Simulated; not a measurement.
# Cr2N: one candidate structure, part 2 of 3

Aim: relax Cr2N from this start, structure reported for this formula (P-31m, No. 162), and see where it ends.

DFT PBE, scalar-relativistic, plane waves, PAW. The steps go on from the part before.

### Step 3. Rough relaxation on the coarse mesh

Contents of input.yaml:

```yaml
crystal:
  lattice:
    - [4.8110269321, 0.0, 0.0]
    - [-2.405513466, 4.1664715414, 0.0]
    - [0.0, 0.0, 4.47738]
  atoms:
    - { symbol: Cr, position: [0.33305, 0.0, 0.2491] }
    - { symbol: Cr, position: [0.0, 0.33305, 0.2491] }
    - { symbol: Cr, position: [0.66695, 0.66695, 0.2491] }
    - { symbol: Cr, position: [0.0, 0.66695, 0.7509] }
    - { symbol: Cr, position: [0.66695, 0.0, 0.7509] }
    - { symbol: Cr, position: [0.33305, 0.33305, 0.7509] }
    - { symbol: "N", position: [0.3333333333, 0.6666666667, 0.5] }
    - { symbol: "N", position: [0.6666666667, 0.3333333333, 0.5] }
    - { symbol: "N", position: [0.0, 0.0, 0.0] }
basis:
  ecutwfc: 420
kpoints:
  mp_grid: { grid: [6, 6, 4] }
hamiltonian:
  xc: pbe
scf:
  occupations: { method: gaussian, width: 0.1 }
  lower_state_search: "off"
output:
  forces: true
  stress: true
  eigenvalues: true
relax:
  adjacent_minimum: "off"
  f_tol: 0.04
  max_steps: 70
  cell: { stress_tol: 0.4 }
```

On the command line:

```bash
$ dft run input.yaml --threads 1 --pin off --max-ram 2560MiB --backend cpu --events-out ev --progress --plain --runs-dir out
```

The program printed:

```text
Warning: RAYON_NUM_THREADS=1 ignored (pool sized by the plan → 1); use --threads N
Engine: dft, x86_64-unknown-linux-gnu
Pseudopotentials: kind: paw
Pseudopotential: Cr, paw, valence charge 14, recommended cutoff 420 eV (normal), Cr.paw
Pseudopotential: N, paw, valence charge 5, recommended cutoff 420 eV (normal), N.paw
Functional definition: PBE
  parameter kappa = 0.804
  parameter beta = 0.06672455060314922
  exchange = pbe_x(kappa = kappa, mu = beta*pi^2/3)
  correlation = pbe_c(beta = beta)
Crystal: 9 atoms, lattice volume = 89.749 Å³
Basis set: ecut = 420 eV, 1707 PW (Γ), exchange–correlation on 72×72×60 points (8 copies of the dense FFT grid, shifted against one another)
Bands: 60, of which v1, the nominal top of the filled ones, is band 50 counted from 1 (49 counted from 0)
Symmetry: 12 space group operations
Space group: P-31m (ITA 162), of the structure as read, at distance tolerance 4.5e-5 Å
k-points: 24 of 144
Non-local potential: Cr, projectors of the file, l = 0: 3, l = 1: 2, l = 2: 3, l = 3: 1
Non-local potential: N, projectors of the file, l = 0: 2, l = 1: 2, l = 2: 1
PAW form: soft (Blöchl's): semilocal exchange-correlation on the pseudo side does not see the compensation charge
PAW one-centre angular grid: Cr, 590 points (default); XC on 64 Gauss nodes
PAW one-centre angular grid: N, 110 points (default); XC on 64 Gauss nodes
Initial density: superposition of atomic densities (neutral atoms: chi_scale 0, normalization atom), corrected by the library's trained network
Initial wavefunctions: pseudopotential atomic-orbital guess
Functional: x = pbe(κ = 0.804, μ = 0.2195149727645171), c = pbe(β = 0.06672455060314922)
SCF iter   1: F=—  HF=-21421.890653 eV  |F-HF|=—  |Δ(HF+E_count)|=         —  Δρ=1.00e-2  dr2=5.24e-2  ethr=1.77e-3  ⟨swp⟩=4.9  Hψ=4661  notcnv=0
preconditioner: auto → Kerker (q_TF=auto, 2.773 Å⁻¹)  [metal: Δε(μ)=0.020 eV  Ē_g=6.016 eV  σ=0.100 eV  W_gap=0.11  n_scr=26 (ndim 8)  ℏωp=28.0 eV  f_vac=0.000  D(μ)=11.74/eV (n_scr^D=162)]
SCF iter   2: F=—  HF=-21421.879122 eV  |F-HF|=—  |Δ(HF+E_count)|=   1.15e-2  Δρ=4.57e-3  dr2=1.40e-2  ethr=5.30e-5  ⟨swp⟩=1.2  Hψ=1674  notcnv=0
SCF iter   3: F=—  HF=-21421.877696 eV  |F-HF|=—  |Δ(HF+E_count)|=   1.43e-3  Δρ=1.44e-3  dr2=2.15e-3  ethr=1.41e-5  ⟨swp⟩=2.0  Hψ=1850  notcnv=0
SCF iter   4: F=—  HF=-21421.877344 eV  |F-HF|=—  |Δ(HF+E_count)|=   3.51e-4  Δρ=4.35e-4  dr2=2.27e-4  ethr=2.17e-6  ⟨swp⟩=2.0  Hψ=1889  notcnv=0
SCF iter   5: F=—  HF=-21421.877297 eV  |F-HF|=—  |Δ(HF+E_count)|=   4.72e-5  Δρ=1.77e-4  dr2=3.23e-5  ethr=2.29e-7  ⟨swp⟩=2.0  Hψ=1985  notcnv=0
SCF iter   6: F=—  HF=-21421.877094 eV  |F-HF|=—  |Δ(HF+E_count)|=   2.03e-4  Δρ=6.71e-5  dr2=3.59e-6  ethr=3.27e-8  ⟨swp⟩=2.0  Hψ=1933  notcnv=0
SCF iter   7: F=—  HF=-21421.877094 eV  |F-HF|=—  |Δ(HF+E_count)|=   6.91e-7  Δρ=2.18e-5  dr2=3.92e-7  ethr=3.63e-9  ⟨swp⟩=2.0  Hψ=1928  notcnv=0
SCF iter   8: F=-21421.877094 eV  HF=-21421.877094 eV  |F-HF|=1.27e-8  |Δ(HF+E_count)|=   9.99e-9  Δρ=5.33e-6  dr2=2.29e-8  ethr=1.01e-10  ⟨swp⟩=8.4  Hψ=5029  notcnv=0
SCF 1 converged in 8 iterations: F = -21421.877094 eV  dr2 = 2.29e-8
relax step   1: F+E_penalty+E_count = -21421.87709368 eV  Δ(F+E_penalty+E_count) = +0.000e0 eV  max|allowed force component| = 4.394e-1 eV/Å  Δτ_max = 0.0000 Å  P = -9.983 GPa  Ω = 89.749 Å³  (8 SCF iters, dr2 threshold 1.00e-7 eV, accepted)
Crystal: 9 atoms, lattice volume = 87.721 Å³
Basis set: ecut = 420 eV, 1701 PW (Γ), exchange–correlation on 72×72×60 points (8 copies of the dense FFT grid, shifted against one another)
Initial density: handed on by an earlier stage of this run
Initial wavefunctions: those handed on with the density
iter 1 solved again at ethr=5.39e-5 eV; its pass at ethr=3.10e-3 eV (dr2=5.34e-2 eV) is discarded
SCF iter   1: F=—  HF=-21422.010855 eV  |F-HF|=—  |Δ(HF+E_count)|=         —  Δρ=7.72e-3  dr2=5.36e-2  ethr=5.39e-5  ⟨swp⟩=1.0  Hψ=6632  notcnv=0
preconditioner: auto → Kerker (q_TF=auto, 2.784 Å⁻¹)  [metal: Δε(μ)=0.020 eV  Ē_g=6.176 eV  σ=0.100 eV  W_gap=0.11  n_scr=26 (ndim 8)  ℏωp=28.3 eV  f_vac=0.000  D(μ)=10.32/eV (n_scr^D=150)]
SCF iter   2: F=—  HF=-21422.000397 eV  |F-HF|=—  |Δ(HF+E_count)|=   1.05e-2  Δρ=2.03e-3  dr2=3.68e-3  ethr=5.39e-5  ⟨swp⟩=2.0  Hψ=2043  notcnv=0
SCF iter   3: F=—  HF=-21421.999837 eV  |F-HF|=—  |Δ(HF+E_count)|=   5.59e-4  Δρ=1.06e-3  dr2=1.37e-3  ethr=3.72e-6  ⟨swp⟩=2.2  Hψ=1968  notcnv=0
SCF iter   4: F=—  HF=-21421.999645 eV  |F-HF|=—  |Δ(HF+E_count)|=   1.92e-4  Δρ=4.11e-4  dr2=2.40e-4  ethr=1.38e-6  ⟨swp⟩=2.0  Hψ=1932  notcnv=0
SCF iter   5: F=—  HF=-21421.999388 eV  |F-HF|=—  |Δ(HF+E_count)|=   2.57e-4  Δρ=1.04e-4  dr2=1.40e-5  ethr=2.43e-7  ⟨swp⟩=2.0  Hψ=1974  notcnv=0
SCF iter   6: F=—  HF=-21421.999387 eV  |F-HF|=—  |Δ(HF+E_count)|=   1.06e-6  Δρ=5.09e-5  dr2=1.92e-6  ethr=1.41e-8  ⟨swp⟩=2.0  Hψ=1984  notcnv=0
SCF iter   7: F=-21421.999387 eV  HF=-21421.999387 eV  |F-HF|=6.10e-8  |Δ(HF+E_count)|=   3.50e-7  Δρ=1.19e-5  dr2=9.42e-8  ethr=9.09e-10  ⟨swp⟩=6.0  Hψ=5386  notcnv=0
SCF 2 converged in 7 iterations: F = -21421.999387 eV  dr2 = 9.42e-8
relax step   2: F+E_penalty+E_count = -21421.99938690 eV  Δ(F+E_penalty+E_count) = -1.223e-1 eV  max|allowed force component| = 2.735e-1 eV/Å  Δτ_max = 0.0119 Å  P = -3.667 GPa  Ω = 87.721 Å³  energy of the carried Pulay correction = +5.215e-3 eV  (7 SCF iters, dr2 threshold 9.00e-7 eV, accepted)
Crystal: 9 atoms, lattice volume = 86.458 Å³
Basis set: ecut = 420 eV, 1689 PW (Γ), exchange–correlation on 72×72×60 points (8 copies of the dense FFT grid, shifted against one another)
iter 1 solved again at ethr=6.37e-5 eV; its pass at ethr=3.10e-3 eV (dr2=6.30e-2 eV) is discarded
SCF iter   1: F=—  HF=-21422.061725 eV  |F-HF|=—  |Δ(HF+E_count)|=         —  Δρ=8.44e-3  dr2=6.42e-2  ethr=6.37e-5  ⟨swp⟩=1.1  Hψ=6657  notcnv=0
preconditioner: auto → Kerker (q_TF=auto, 2.791 Å⁻¹)  [metal: Δε(μ)=0.028 eV  Ē_g=6.269 eV  σ=0.100 eV  W_gap=0.16  n_scr=26 (ndim 8)  ℏωp=28.5 eV  f_vac=0.000  D(μ)=8.37/eV (n_scr^D=106)]
SCF iter   2: F=—  HF=-21422.048437 eV  |F-HF|=—  |Δ(HF+E_count)|=   1.33e-2  Δρ=3.74e-3  dr2=1.93e-2  ethr=6.37e-5  ⟨swp⟩=2.0  Hψ=1863  notcnv=0
SCF iter   3: F=—  HF=-21422.044266 eV  |F-HF|=—  |Δ(HF+E_count)|=   4.17e-3  Δρ=1.62e-3  dr2=5.64e-3  ethr=1.95e-5  ⟨swp⟩=2.0  Hψ=1687  notcnv=0
SCF iter   4: F=—  HF=-21422.042738 eV  |F-HF|=—  |Δ(HF+E_count)|=   1.53e-3  Δρ=6.23e-4  dr2=5.27e-4  ethr=5.70e-6  ⟨swp⟩=2.0  Hψ=1915  notcnv=0
SCF iter   5: F=—  HF=-21422.042417 eV  |F-HF|=—  |Δ(HF+E_count)|=   3.21e-4  Δρ=1.95e-4  dr2=2.45e-5  ethr=5.33e-7  ⟨swp⟩=2.0  Hψ=1986  notcnv=0
SCF iter   6: F=—  HF=-21422.042419 eV  |F-HF|=—  |Δ(HF+E_count)|=   2.47e-6  Δρ=5.06e-5  dr2=1.61e-6  ethr=2.48e-8  ⟨swp⟩=2.2  Hψ=2287  notcnv=0
SCF iter   7: F=-21422.042419 eV  HF=-21422.042419 eV  |F-HF|=4.19e-8  |Δ(HF+E_count)|=   9.33e-8  Δρ=1.49e-5  dr2=1.51e-7  ethr=9.09e-10  ⟨swp⟩=5.7  Hψ=5371  notcnv=0
SCF 3 converged in 7 iterations: F = -21422.042419 eV  dr2 = 1.51e-7
relax step   3: F+E_penalty+E_count = -21422.04241935 eV  Δ(F+E_penalty+E_count) = -4.303e-2 eV  max|allowed force component| = 6.398e-2 eV/Å  Δτ_max = 0.0272 Å  P = +1.336 GPa  Ω = 86.458 Å³  energy of the carried Pulay correction = +8.524e-3 eV  (7 SCF iters, dr2 threshold 9.00e-7 eV, accepted)
Crystal: 9 atoms, lattice volume = 86.832 Å³
iter 1 solved again at ethr=2.87e-6 eV; its pass at ethr=3.10e-3 eV (dr2=2.84e-3 eV) is discarded
SCF iter   1: F=—  HF=-21422.044817 eV  |F-HF|=—  |Δ(HF+E_count)|=         —  Δρ=1.64e-3  dr2=2.69e-3  ethr=2.87e-6  ⟨swp⟩=1.9  Hψ=5376  notcnv=0
preconditioner: auto → Kerker (q_TF=auto, 2.789 Å⁻¹)  [metal: Δε(μ)=0.034 eV  Ē_g=6.210 eV  σ=0.100 eV  W_gap=0.19  n_scr=26 (ndim 8)  ℏωp=28.5 eV  f_vac=0.000  D(μ)=8.49/eV (n_scr^D=106)]
SCF iter   2: F=—  HF=-21422.044289 eV  |F-HF|=—  |Δ(HF+E_count)|=   5.28e-4  Δρ=6.64e-4  dr2=6.71e-4  ethr=2.71e-6  ⟨swp⟩=2.0  Hψ=1964  notcnv=0
SCF iter   3: F=—  HF=-21422.044025 eV  |F-HF|=—  |Δ(HF+E_count)|=   2.64e-4  Δρ=3.19e-4  dr2=2.26e-4  ethr=6.78e-7  ⟨swp⟩=2.4  Hψ=1770  notcnv=0
SCF iter   4: F=—  HF=-21422.043968 eV  |F-HF|=—  |Δ(HF+E_count)|=   5.72e-5  Δρ=1.26e-4  dr2=2.04e-5  ethr=2.29e-7  ⟨swp⟩=2.0  Hψ=1893  notcnv=0
iter 5 did not close the SCF: its close was put off for the readings that it lacked (scf_convergence_deferred on its scf_iter line)
SCF iter   5: F=-21422.043963 eV  HF=-21422.043963 eV  |F-HF|=1.41e-7  |Δ(HF+E_count)|=   5.31e-6  Δρ=3.23e-5  dr2=6.43e-7  ethr=2.07e-8  ⟨swp⟩=2.0  Hψ=1985  notcnv=0
SCF iter   6: F=-21422.043963 eV  HF=-21422.043963 eV  |F-HF|=2.60e-8  |Δ(HF+E_count)|=   1.15e-7  Δρ=1.05e-5  dr2=6.49e-8  ethr=6.50e-10  ⟨swp⟩=2.3  Hψ=5292  notcnv=0
SCF 4 converged in 6 iterations: F = -21422.043963 eV  dr2 = 6.49e-8
relax step   4: F+E_penalty+E_count = -21422.04396290 eV  Δ(F+E_penalty+E_count) = -1.544e-3 eV  max|allowed force component| = 6.476e-3 eV/Å  Δτ_max = 0.0046 Å  P = +0.191 GPa  Ω = 86.832 Å³  energy of the carried Pulay correction = +7.539e-3 eV  (6 SCF iters, dr2 threshold 9.00e-7 eV, accepted)
Basis set: ecut = 420 eV, 1689 PW (Γ), exchange–correlation on 64×64×60 points (8 copies of the dense FFT grid, shifted against one another)
Initial wavefunctions: pseudopotential atomic-orbital guess (no wavefunctions were taken with the density)
iter 1 solved again at ethr=1.80e-7 eV; its pass at ethr=3.10e-3 eV (dr2=1.78e-4 eV) is discarded
SCF iter   1: F=—  HF=-21422.038126 eV  |F-HF|=—  |Δ(HF+E_count)|=         —  Δρ=1.46e-4  dr2=2.95e-6  ethr=1.80e-7  ⟨swp⟩=3.3  Hψ=8246  notcnv=0
preconditioner: auto → Kerker (q_TF=auto, 2.789 Å⁻¹)  [metal: Δε(μ)=0.034 eV  Ē_g=6.217 eV  σ=0.100 eV  W_gap=0.19  n_scr=26 (ndim 8)  ℏωp=28.5 eV  f_vac=0.000  D(μ)=8.48/eV (n_scr^D=106)]
SCF iter   2: F=—  HF=-21422.038025 eV  |F-HF|=—  |Δ(HF+E_count)|=   1.02e-4  Δρ=7.54e-5  dr2=6.67e-7  ethr=2.98e-9  ⟨swp⟩=2.0  Hψ=2045  notcnv=0
SCF iter   3: F=—  HF=-21422.038026 eV  |F-HF|=—  |Δ(HF+E_count)|=   1.34e-6  Δρ=2.32e-5  dr2=7.53e-8  ethr=6.74e-10  ⟨swp⟩=2.0  Hψ=2025  notcnv=0
iter 4 did not close the SCF: its close was put off for the readings that it lacked (scf_convergence_deferred on its scf_iter line)
SCF iter   4: F=-21422.038026 eV  HF=-21422.038026 eV  |F-HF|=2.85e-9  |Δ(HF+E_count)|=   1.18e-7  Δρ=3.32e-6  dr2=4.52e-9  ethr=7.61e-11  ⟨swp⟩=3.0  Hψ=2837  notcnv=0
iter 5 did not close the SCF: its close was put off for the readings that it lacked (scf_convergence_deferred on its scf_iter line)
SCF iter   5: F=-21422.038026 eV  HF=-21422.038026 eV  |F-HF|=3.86e-10  |Δ(HF+E_count)|=  3.53e-10  Δρ=9.24e-7  dr2=7.67e-10  ethr=4.56e-12  ⟨swp⟩=2.1  Hψ=2153  notcnv=0
SCF iter   6: F=-21422.038026 eV  HF=-21422.038026 eV  |F-HF|=3.27e-11  |Δ(HF+E_count)|=  1.09e-10  Δρ=1.97e-7  dr2=5.01e-11  ethr=1.00e-12  ⟨swp⟩=2.2  Hψ=3746  notcnv=0
SCF 5 converged in 6 iterations: F = -21422.038026 eV  dr2 = 5.01e-11
relax step   5: F+E_penalty+E_count = -21422.03802617 eV  Δ(F+E_penalty+E_count) = +5.937e-3 eV  max|allowed force component| = 6.345e-3 eV/Å  Δτ_max = 0.0000 Å  P = +0.078 GPa  Ω = 86.832 Å³  stress off target by 1.42e-1 GPa  SCF on the basis re-selected at this cell (its energy is not comparable with the rows above)  (6 SCF iters)
basis re-selected at this cell: Δ(F+E_penalty+E_count) = +5.937e-3 eV, ΔP = -0.113 GPa vs the last step (what re-selecting the basis moved, of the pressure what is left beyond the Pulay correction that the steps carried, after the strain that the cell walked since its last selection, with what the two solves' SCF thresholds leave and, on support functions, any second-order correction that the steps lacked; it is no measure of the basis error at this ecutwfc). The dense FFT grid was sized anew with the basis: this SCF ran on 32×32×30 points, the steps before it on 36×36×30, so part of this shift can come from that change (see relax.cell in the input reference). This SCF's stress stands 1.42e-1 GPa from its target on what of the cell is left free (relax.cell.stress_tol is 4.00e-1 GPa) and its largest allowed force component is 6.34e-3 eV/Å (relax.f_tol is 4.00e-2 eV/Å): within both
SCF converged after 6 iterations
Free energy (F): -21422.038026 eV
Harris-Foulkes:  -21422.038026 eV  (|F-HF|=3.27e-11)
Internal energy: -21421.995618 eV  (E = F + TS)
E sigma→0 (E₀):  -21422.016822 eV
Entropy (-TS):   -0.042408 eV (-4.712 meV/atom)
Fermi energy:    18.495982 eV
--- Per-component energies (eV) ---
  E_band       = -869.168490
  E_kinetic    = 2462.686812
  E_local      = -7965.628209  (includes V_loc(G=0)·N_el)
  E_nonlocal   = 608.905330
  E_hartree    = 3410.645547
  E_xc         = -1022.264519
  E_vxc        = -1304.055327  (∫ρ·V_xc dr)
  E_paw        = -7551.433320  (= ΣΔE_a)
  E_vpaw       = -1492.370947  (= ΣTr[D̂ρ^β])
  E_aug_tail   = 0.002777  (compensation charges beyond the density's cutoff)
  E_ewald      = -11364.910036
  E_smearing   = -0.042408  (= −TS)
  E_closure    = 0.000000  (closes the sum)
  Σ components = -21422.038026   (vs F -21422.038026, Δ=0.00e0)
--- Forces (eV/Å), atoms counted from 1 ---
  atom   1  Cr     0.00423578    -0.00000000     0.00634497
  atom   2  Cr    -0.00211789     0.00366829     0.00634497
  atom   3  Cr    -0.00211789    -0.00366829     0.00634497
  atom   4  Cr     0.00211789    -0.00366829    -0.00634497
  atom   5  Cr    -0.00423578     0.00000000    -0.00634497
  atom   6  Cr     0.00211789     0.00366829    -0.00634497
  atom   7  N      0.00000000    -0.00000000    -0.00000000
  atom   8  N     -0.00000000     0.00000000     0.00000000
  atom   9  N      0.00000000    -0.00000000     0.00000000
  max |Σ_I F_I| component: 1.56e-17 eV/Å
--- Stress (GPa, compression-positive) ---
        0.142134       0.000000      -0.000000
        0.000000       0.142134      -0.000000
       -0.000000      -0.000000      -0.051088
  P = ⅓ Tr σ = 0.0777 GPa (0.777 kbar)
--- Band table (eV; the first three rows and the last of 24) ---
  k-point 0: bands = ["-53.6588", "-53.5621", "-53.5554", "-53.5554", "-53.5469", "-53.5469", "-25.5239", "-25.1899", "-25.1899", "-25.1710", "-25.1710", "-25.1555", "-25.1212", "-24.9632", "-24.9591", "-24.9591", "-24.9493", "-24.9493", "-24.9489", "-24.6606", "-24.6606", "-24.6498", "-24.6498", "-24.6040", "0.6588", "2.3382", "2.3797", "10.4374", "11.1396", "11.1396", "11.5972", "11.5972", "12.3878", "12.3878", "12.4644", "12.5704", "13.7085", "15.7101", "15.8593", "15.8593", "16.5443", "16.5443", "16.6345", "17.2664", "17.5415", "17.5415", "17.6438", "17.6438", "17.9166", "17.9166", "18.0874", "19.3080", "19.3080", "19.3195", "19.3195", "19.4148", "19.7122", "19.7122", "20.3190", "20.4581"]
  k-point 1: bands = ["-53.6451", "-53.5759", "-53.5542", "-53.5542", "-53.5481", "-53.5481", "-25.4593", "-25.2940", "-25.2940", "-25.1735", "-25.1310", "-25.0702", "-25.0702", "-25.0256", "-25.0256", "-24.9883", "-24.9091", "-24.8968", "-24.8968", "-24.6753", "-24.6753", "-24.6613", "-24.6157", "-24.6157", "0.8977", "2.1392", "2.3458", "10.5524", "10.6382", "10.6382", "11.9073", "12.1555", "12.1555", "12.3387", "12.3816", "12.3816", "14.6385", "16.0866", "16.0994", "16.0994", "16.4951", "16.4951", "16.5253", "17.0803", "17.0966", "17.0966", "17.7642", "18.0366", "18.0366", "18.3514", "18.3514", "18.8253", "18.9114", "18.9114", "19.4017", "19.4017", "19.6393", "19.6393", "20.4471", "20.5763"]
  k-point 2: bands = ["-53.6178", "-53.6034", "-53.5521", "-53.5521", "-53.5501", "-53.5501", "-25.3408", "-25.3408", "-25.3109", "-25.3093", "-25.0904", "-25.0641", "-25.0641", "-25.0295", "-25.0207", "-25.0207", "-24.8773", "-24.8773", "-24.8293", "-24.7587", "-24.6800", "-24.6800", "-24.5926", "-24.5926", "1.3488", "1.6859", "2.3534", "10.3832", "10.3832", "10.7703", "11.3759", "12.2181", "12.2181", "12.2253", "12.6332", "12.6332", "15.8176", "16.2103", "16.3834", "16.3834", "16.5408", "16.5408", "16.5943", "16.7819", "16.8204", "16.8204", "17.1839", "18.1222", "18.1222", "18.1956", "18.8600", "18.8600", "18.9117", "18.9117", "19.2430", "19.2430", "19.3096", "19.3096", "20.6426", "20.6426"]
  k-point 23: bands = ["-53.5998", "-53.5865", "-53.5865", "-53.5541", "-53.5495", "-53.5495", "-25.4491", "-25.2583", "-25.2583", "-25.1770", "-25.1770", "-25.1172", "-25.0969", "-25.0969", "-24.9338", "-24.9338", "-24.9324", "-24.8467", "-24.8332", "-24.7377", "-24.7377", "-24.7033", "-24.5954", "-24.5954", "1.6806", "1.8660", "1.8660", "10.5830", "10.5830", "10.7266", "11.6043", "11.9137", "11.9137", "12.6940", "12.6940", "12.8037", "15.2608", "15.2608", "15.3383", "15.6529", "15.8075", "15.8075", "16.6730", "16.9420", "16.9420", "18.2026", "18.2026", "18.2230", "18.6291", "18.6291", "18.8119", "18.8119", "18.9283", "19.0564", "19.2177", "19.2416", "19.4443", "19.4443", "20.2100", "20.2100"]
--- Relaxed structure (4 steps of the walk, 4 accepted, 1 SCFs on fresh bases) ---
  F+E_penalty+E_count = -21422.03802617 eV   max|allowed force component| = 6.345e-3 eV/Å   (the final SCF, on the basis selected at the relaxed cell)
  cell:  # Å, volume = 86.8323 Å³
    - [4.778977720191223, -2.8675129259595246e-11, 4.030643697251718e-18]
    - [-2.389488860070778, 4.138716109819778, 7.703719777548943e-34]
    - [3.751116701726785e-18, 2.165708237473654e-18, 4.390164790528459]
  atoms:
    - { symbol: Cr, position: [0.3256196766780891, 8.45160673456243e-19, 0.2540446742152963] }
    - { symbol: Cr, position: [2.7489702514385466e-17, 0.3256196766780891, 0.2540446742152963] }
    - { symbol: Cr, position: [0.6743803233219111, 0.674380323321911, 0.2540446742152963] }
    - { symbol: Cr, position: [-7.806873199292756e-19, 0.6743803233219111, 0.7459553257847038] }
    - { symbol: Cr, position: [0.6743803233219111, -1.5159518298113636e-18, 0.7459553257847038] }
    - { symbol: Cr, position: [0.3256196766780891, 0.3256196766780891, 0.7459553257847038] }
    - { symbol: N, position: [0.33333333333333337, 0.6666666666666669, 0.5000000000000001] }
    - { symbol: N, position: [0.6666666666666667, 0.3333333333333333, 0.5000000000000001] }
    - { symbol: N, position: [-2.5283293678463823e-19, -3.3539557861557377e-19, 5.381133969149141e-20] }
```

It took 50 s on 1 thread of Intel Xeon Platinum 8259CL at 2.50GHz (Skylake/Cascade Lake), shared host; peak memory 0.49 GiB.

Step by step:

```csv
step,energy from step 1 (eV/cell),largest force component (eV/Å),pressure (GPa),volume (Å³)
1,0.0000,0.4394,-9.98,89.75
2,-0.1223,0.2735,-3.67,87.72
3,-0.1653,0.0640,1.34,86.46
4,-0.1669,0.0065,0.19,86.83
5,-0.1609,0.0063,0.08,86.83
```

Step 1 is the start. Step 5 repeats the geometry before it on a plane-wave basis chosen anew for that cell, so its energy need not be comparable with the rows above.

|  | before | after | change |
| --- | --- | --- | --- |
| a (Å) | 4.811 | 4.779 | -0.7 % |
| b (Å) | 4.811 | 4.779 | -0.7 % |
| c (Å) | 4.477 | 4.390 | -1.9 % |
| volume (Å³/atom) | 9.97 | 9.65 | -3.2 % |
| shortest distance (Å) | 1.952 | 1.915 | -1.9 % |
| space group (0.01 Å) | P-31m | P-31m | same |

Forces and stress were held to the start's 12 operations: a distortion of lower symmetry was not tested.

(Part 2 of 3 ends here.)
